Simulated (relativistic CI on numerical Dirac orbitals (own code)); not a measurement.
# Yb XXXII (Yb³¹⁺): levels and lines

Aim: the low levels of Yb³¹⁺, their labels and the strongest lines; further runs change one setting each.

Method: Dirac-Coulomb-Breit CI, KLI orbitals optimised for each configuration, model QED (radiative potential, 1s self-energy scaled to tabulated hydrogen-like ionisation energies). Code: relativistic CI on numerical Dirac orbitals (own code) version 4.

### 1 The atom as given

```
ion                       : Yb³¹⁺ (Yb XXXII)
nuclear charge            : 70
electrons                 : 39
isotope                   : A = 174
first configuration typed : [Kr] 4d3
```

The outer shells:

first configuration typed
```
[Kr] core
4d [↑ ][↑ ][↑ ][  ][  ]
```

### 2 Base run

Input settings:

```ini
atom Yb  Z=70  charge=31  electrons=39
nucleus A=174  rms_radius_fm=5.3108
hamiltonian dirac-coulomb  breit=on  qed=on  c_scale=1
orbitals kli  potential=per-configuration
slater_scale 1
correlation none
mixing on
configurations
  [Kr] 4d3
  [Ar] 3d10 4s2 4p5 4d4
  [Kr] 4d2 4f
  [Ar] 3d10 4s 4p6 4d4
  [Ar] 3d10 4s2 4p5 4d3 4f
  [Ar] 3d10 4s 4p6 4d3 4f
  [Kr] 4d2 5s
  [Kr] 4d 4f 5s
  [Kr] 4d2 5p
  [Kr] 4d2 5d
  [Ar] 3d10 4s2 4p5 4d3 5s
  [Kr] 4d2 5f
  [Ar] 3d10 4p6 4d4 4f
  [Kr] 4d 5s 5p
  [Ar] 3d10 4s2 4p5 4d3 5p
  [Kr] 4d2 5g
  [Ar] 3d10 4s 4p6 4d2 4f 5s
  [Kr] 4d2 6s
  [Ar] 3d10 4s 4p6 4d3 5s
  [Kr] 4d2 6p
  [Kr] 4d2 6f
  [Kr] 4d2 7p
  [Kr] 4d 4f2
  [Kr] 4f3
  [Ar] 3d10 4s2 4p5 4d 4f3
  [Ar] 3d10 4s 4p6 4d 4f3
  [Kr] 4f2 5s
  [Kr] 4d 5s2
  [Kr] 4f 5s2
  [Ar] 3d10 4s2 4p5 4d 4f 5s2
  [Ar] 3d10 4s 4p6 4d 4f 5s2
  [Kr] 4d 5p2
  [Kr] 4f 5p2
  [Ar] 3d10 4s2 4p5 4d 4f 5p2
  [Ar] 3d10 4s 4p6 4d 4f 5p2
  [Kr] 5s 5p2
end
```

Command:

```sh
python run_levels.py task.json out
```

One command runs all members of the session, one after another, from task.json.

Main fields of the result record, rounded:

```text
{
  "status": "converged",
  "levels [i, E_cm, J2, conf, term, w_term, jj, w_jj, g, tau_s, breit_cm, qed_cm]": [
    [0, 0, 3, "4s2 4p6 4d3", "4F", 0.5562, "4d3/2^3", 0.9319, 0.6478, "-", 0, 0],
    [1, 82147.599, 5, "4s2 4p6 4d3", "4F", 0.8595, "4d3/2^2 4d5/2", 0.9621, 1.048, 6.491e-05, -2423, 273.5],
    [2, 102792.57, 3, "4s2 4p6 4d3", "4P", 0.409, "4d3/2^2 4d5/2", 0.9469, 1.242, 7.466e-05, -2138, 252.3],
    [3, 110135.96, 7, "4s2 4p6 4d3", "4F", 0.4539, "4d3/2^2 4d5/2", 0.8942, 1.076, 0.002506, -3063, 290.6],
    [4, 114558.21, 9, "4s2 4p6 4d3", "2G", 0.4221, "4d3/2^2 4d5/2", 0.96, 1.067, 1.33, -3190, 273.5],
    [5, 117125.07, 1, "4s2 4p6 4d3", "4P", 0.6192, "4d3/2^2 4d5/2", 0.979, 1.919, 0.0002015, -2354, 261.9],
    [6, 173759.32, 5, "4s2 4p6 4d3", "4P", 0.5759, "4d3/2^2 4d5/2", 0.783, 1.378, 0.0002194, -2945, 327.8],
    [7, 194550.18, 7, "4s2 4p6 4d3", "4F", 0.5226, "4d3/2 4d5/2^2", 0.9306, 1.079, 2.961e-05, -4857, 533.7],
    [8, 205601.75, 9, "4s2 4p6 4d3", "4F", 0.5279, "4d3/2 4d5/2^2", 0.9208, 1.138, 5.207e-05, -5457, 555.6],
    [9, 220528.31, 3, "4s2 4p6 4d3", "4P", 0.4042, "4d3/2 4d5/2^2", 0.9747, 1.142, 2.182e-05, -4574, 539.8],
    [10, 229039.75, 1, "4s2 4p6 4d3", "2P", 0.6197, "4d3/2 4d5/2^2", 0.9792, 1.411, 3.562e-05, -4728, 544.6],
    [11, 235172.45, 11, "4s2 4p6 4d3", "2H", 0.9883, "4d3/2 4d5/2^2", 0.9883, 1.088, 0.0001159, -5850, 553.4],
    [12, 238539.32, 5, "4s2 4p6 4d3", "2D", 0.5392, "4d3/2 4d5/2^2", 0.7869, 1.186, 5.053e-05, -4412, 496.4],
    [13, 254941.28, 5, "4s2 4p6 4d3", "2F", 0.4314, "4d3/2 4d5/2^2", 0.9397, 1.098, 6.787e-05, -5005, 552],
    [14, 262021.92, 7, "4s2 4p6 4d3", "2F", 0.8378, "4d3/2 4d5/2^2", 0.9512, 1.105, 8.395e-05, -5185, 535.3],
    [15, 311666.17, 3, "4s2 4p6 4d3", "2D", 0.5322, "4d3/2 4d5/2^2", 0.6882, 1.034, 2.749e-05, -5272, 630.7],
    [16, 315584.08, 9, "4s2 4p6 4d3", "2G", 0.5383, "4d5/2^3", 0.9466, 1.139, 2.268e-05, -7600, 825.4],
    [17, 363507.66, 3, "4s2 4p6 4d3", "2D", 0.6963, "4d5/2^3", 0.6944, 0.9825, 2.143e-05, -6411, 744.2],
    [18, 393686.97, 5, "4s2 4p6 4d3", "2D", 0.6624, "4d5/2^3", 0.8986, 1.159, 1.376e-05, -6778, 799.7],
    [19, 1162693.6, 3, "4s2 4p5 4d4", "4P*", 0.2152, "4p3/2^3 4d3/2^4", 0.8471, 1.577, 6.871e-10, -2786, -1132],
    [20, 1218328.8, 5, "4s2 4p5 4d4", "6D*", 0.4052, "4p3/2^3 4d3/2^3 4d5/2", 0.8474, 1.551, 4.853e-10, -5380, -862.3],
    [21, 1240049.5, 7, "4s2 4p5 4d4", "6D*", 0.407, "4p3/2^3 4d3/2^3 4d5/2", 0.666, 1.43, 4.945e-10, -6229, -809.1],
    [22, 1246856.3, 1, "4s2 4p5 4d4", "6D*", 0.3538, "4p3/2^3 4d3/2^3 4d5/2", 0.8803, 2.111, 1.41e-10, -5226, -865.8],
    [23, 1249944.6, 9, "4s2 4p5 4d4", "4F*", 0.2822, "4p3/2^3 4d3/2^3 4d5/2", 0.7373, 1.331, 8.886e-10, -6346, -829],
    [24, 1261759.7, 3, "4s2 4p5 4d4", "2D*", 0.2559, "4p3/2^3 4d3/2^3 4d5/2", 0.864, 1.232, 4.64e-10, -4902, -888.3],
    [25, 1277065.1, 11, "4s2 4p5 4d4", "4G*", 0.3719, "4p3/2^3 4d3/2^3 4d5/2", 0.8533, 1.227, 1.133e-09, -6480, -865.7],
    [26, 1279386.4, 7, "4s2 4p5 4d4", "2G*", 0.2321, "4p3/2^3 4d3/2^3 4d5/2", 0.884, 1.07, 4.554e-10, -5716, -860.5],
    [27, 1293069.7, 3, "4s2 4p5 4d4", "4D*", 0.2343, "4p3/2^3 4d3/2^3 4d5/2", 0.7323, 1.55, 3.413e-10, -5666, -826.2],
    [28, 1294841, 5, "4s2 4p5 4d4", "4F*", 0.3275, "4p3/2^3 4d3/2^3 4d5/2", 0.8578, 1.062, 1.428e-10, -5479, -849.7],
    [29, 1309950.9, 5, "4s2 4p5 4d4", "4D*", 0.2867, "4p3/2^3 4d3/2^3 4d5/2", 0.7079, 1.322, 1.444e-10, -5603, -810.5],
    [30, 1319994.8, 9, "4s2 4p5 4d4", "6F*", 0.2401, "4p3/2^3 4d3/2^3 4d5/2", 0.5126, 1.179, 6.461e-10, -6882, -756.8],
    [31, 1327207.9, 7, "4s2 4p5 4d4", "4F*", 0.2982, "4p3/2^3 4d3/2^3 4d5/2", 0.5676, 1.22, 2.798e-10, -6255, -777.6],
    [32, 1333023.5, 9, "4s2 4p5 4d4", "6D*", 0.2698, "4p3/2^3 4d3/2^2 4d5/2^2", 0.4741, 1.254, 9.705e-10, -7291, -706.6],
    [33, 1335641, 7, "4s2 4p5 4d4", "2F*", 0.2339, "4p3/2^3 4d3/2^2 4d5/2^2", 0.5131, 1.286, 1.791e-10, -7049, -689.1],
    [34, 1335816.9, 5, "4s2 4p5 4d4", "4G*", 0.4032, "4p3/2^3 4d3/2^3 4d5/2", 0.4719, 0.8142, 1.126e-11, -5822, -588.8],
    "... 365 more rows left out ..."
  ],
  "lines, the strongest and those to the lowest levels [upper, lower, type, S_au, A_per_s, branching]": [
    [1, 0, "M1", 6.181, 1.54e+04, 1],
    [2, 0, "M1", 1.815, 1.33e+04, 0.9927],
    [7, 1, "M1", 5.753, 2.755e+04, 0.8156],
    [9, 1, "M1", 0.744, 1.329e+04, 0.29],
    [9, 2, "M1", 2.415, 2.658e+04, 0.5799],
    [12, 2, "M1", 1.158, 1.302e+04, 0.658],
    [15, 1, "M1", 0.09959, 8120, 0.2232],
    [15, 2, "M1", 0.07064, 4341, 0.1193],
    [204, 4, "E1", 1.882, 1.7e+12, 0.9123],
    [222, 4, "E1", 1.483, 1.948e+12, 0.8297],
    [230, 8, "E1", 1.331, 1.324e+12, 0.7798],
    [234, 11, "E1", 1.395, 1.164e+12, 1],
    [260, 11, "E1", 2.249, 2.751e+12, 0.7732],
    [266, 14, "E1", 1.176, 2.157e+12, 0.6369],
    [269, 16, "E1", 2.24, 2.616e+12, 0.9684],
    [270, 16, "E1", 1.831, 2.568e+12, 0.983],
    [271, 16, "E1", 1.401, 2.471e+12, 0.9093],
    [276, 18, "E1", 1.467, 2.55e+12, 0.9621]
  ],
  "n_levels_all": 9541,
  "total_energy [Ha]": -13543.889654,
  "configurations [conf, odd, states, E_av_cm, breit_Ha, qed_Ha, corr_Ha]": [
    ["4s2 4p6 4d3", 0, 120, 249454, 14.02, 9.567, "-"],
    ["4s2 4p5 4d4", 1, 1260, 1.69572e+06, 13.99, 9.563, "-"],
    ["4s2 4p6 4d2 4f", 1, 630, 1.73042e+06, 14, 9.567, "-"],
    ["4s 4p6 4d4", 0, 420, 2.84988e+06, 13.99, 9.53, "-"],
    ["4s2 4p5 4d3 4f", 0, 10080, 3.15851e+06, 13.97, 9.563, "-"],
    ["4s 4p6 4d3 4f", 1, 3360, 4.31493e+06, 13.98, 9.53, "-"],
    ["4s2 4p6 4d2 5s", 0, 90, 3.27927e+06, 14.02, 9.583, "-"],
    ["4s2 4p6 4d 4f 5s", 1, 280, 4.75956e+06, 14, 9.583, "-"],
    ["4s2 4p6 4d2 5p", 1, 270, 3.75332e+06, 14.02, 9.57, "-"],
    ["4s2 4p6 4d2 5d", 0, 450, 4.39122e+06, 14.01, 9.568, "-"],
    ["4s2 4p5 4d3 5s", 1, 1440, 4.71373e+06, 13.98, 9.579, "-"],
    ["4s2 4p6 4d2 5f", 1, 630, 5.00461e+06, 14, 9.568, "-"],
    ["4p6 4d4 4f", 1, 2940, 6.93259e+06, 13.95, 9.494, "-"],
    ["4s2 4p6 4d 5s 5p", 1, 120, 6.82888e+06, 14.02, 9.586, "-"],
    "... 22 more rows left out ..."
  ],
  "radial 4s2 4p6 4d3 [Ha, bohr]": {"<r^-3>(4d)": 135.62, "<r^1>(4d)": 0.46436, "<r^2>(4d)": 0.24637, "<r^4>(4d)": 0.088949, "F2(4d,4d)": 0.98699, "F4(4d,4d)": 0.67202, "zeta(4d)": 0.19692},
  "radial 4s2 4p5 4d4 [Ha, bohr]": {"<r^-3>(4p)": 899.18, "<r^1>(4p)": 0.46023, "<r^2>(4p)": 0.23959, "<r^4>(4p)": 0.081273, "zeta(4p)": 1.5925, "<r^-3>(4d)": 135.61, "<r^1>(4d)": 0.46443, "<r^2>(4d)": 0.24645, "<r^4>(4d)": 0.089018, "F2(4d,4d)": 0.98678, "F4(4d,4d)": 0.67186, "F2(4p,4d)": 0.99475, "G1(4p,4d)": 1.2384, "G3(4p,4d)": 0.79246, "zeta(4d)": 0.19611},
  "ionisation_energy [eV]": 1223.52
}
```

It took 16 s on 1 thread of Intel Xeon Platinum 8488C (Sapphire Rapids), shared host.

Lowest levels:

```tsv
level	energy (cm⁻¹)	LS purity (%)	jj purity (%)	radiative lifetime (s)
4d3 [4d3/2^3] J=3/2	0.0	56	93	-
4d3 4F5/2	82148	86	96	6.5e-05
4d3 [4d3/2^2 4d5/2] J=3/2	102793	41	95	7.5e-05
4d3 [4d3/2^2 4d5/2] J=7/2	110136	45	89	0.0025
4d3 [4d3/2^2 4d5/2] J=9/2	114558	42	96	1.3
4d3 [4d3/2^2 4d5/2] J=1/2	117125	62	98	0.0002
4d3 [4d3/2^2 4d5/2] J=5/2 (ii)	173759	58	78	0.00022
4d3 [4d3/2 4d5/2^2] J=7/2	194550	52	93	3e-05
4d3 [4d3/2 4d5/2^2] J=9/2	205602	53	92	5.2e-05
4d3 [4d3/2 4d5/2^2] J=3/2	220528	40	97	2.2e-05
4d3 [4d3/2 4d5/2^2] J=1/2	229040	62	98	3.6e-05
4d3 2H11/2	235172	99	99	0.00012
4d3 [4d3/2 4d5/2^2] J=5/2	238539	54	79	5.1e-05
4d3 [4d3/2 4d5/2^2] J=5/2 (ii)	254941	43	94	6.8e-05
```

Where the configurations lie:

```tsv
configuration	levels among the lowest 60	parity	lowest (eV)	highest (eV)
4d3	19	even	0.00	48.81
4p5 4d4	41	odd	144.16	177.96
```

Strongest E1 lines among the lowest 400 of 9541 levels, by gA:

```tsv
upper	lower	wavelength (nm)	A (1/s)
4p5 4d4 2H°11/2 (vi)	4d3 2H11/2	5.168	2.75e+12
4p5 4d4 [4p1/2 4p3/2^4 4d3/2 4d5/2^3] J=11/2° (ii)	4d3 [4d5/2^3] J=9/2	5.248	2.62e+12
4p5 4d4 [4p1/2 4p3/2^4 4d3/2 4d5/2^3] J=9/2° (iv)	4d3 [4d5/2^3] J=9/2	5.247	2.57e+12
4d2 4f 2H°11/2 (iii)	4d3 [4d3/2^2 4d5/2] J=9/2	5.718	1.7e+12
4p5 4d4 [4p1/2 4p3/2^4 4d3/2 4d5/2^3] J=7/2° (vi)	4d3 [4d5/2^3] J=5/2	5.262	2.55e+12
4p5 4d4 [4p1/2 4p3/2^4 4d3/2 4d5/2^3] J=7/2° (v)	4d3 [4d5/2^3] J=9/2	5.237	2.47e+12
4p5 4d4 [4p1/2 4p3/2^4 4d3/2^3 4d5/2] J=9/2°	4d3 [4d3/2^2 4d5/2] J=9/2	5.364	1.95e+12
4p5 4d4 [4p1/2 4p3/2^4 4d3/2^2 4d5/2^2] J=7/2° (vii)	4d3 2F7/2	5.169	2.16e+12
4p5 4d4 2I°13/2 + 4d2 4f 2I° (iii)	4d3 2H11/2	5.577	1.16e+12
4p5 4d4 4I°11/2 + 2I°	4d3 [4d3/2 4d5/2^2] J=9/2	5.537	1.32e+12
```

(Part 1 of 2 ends here.)
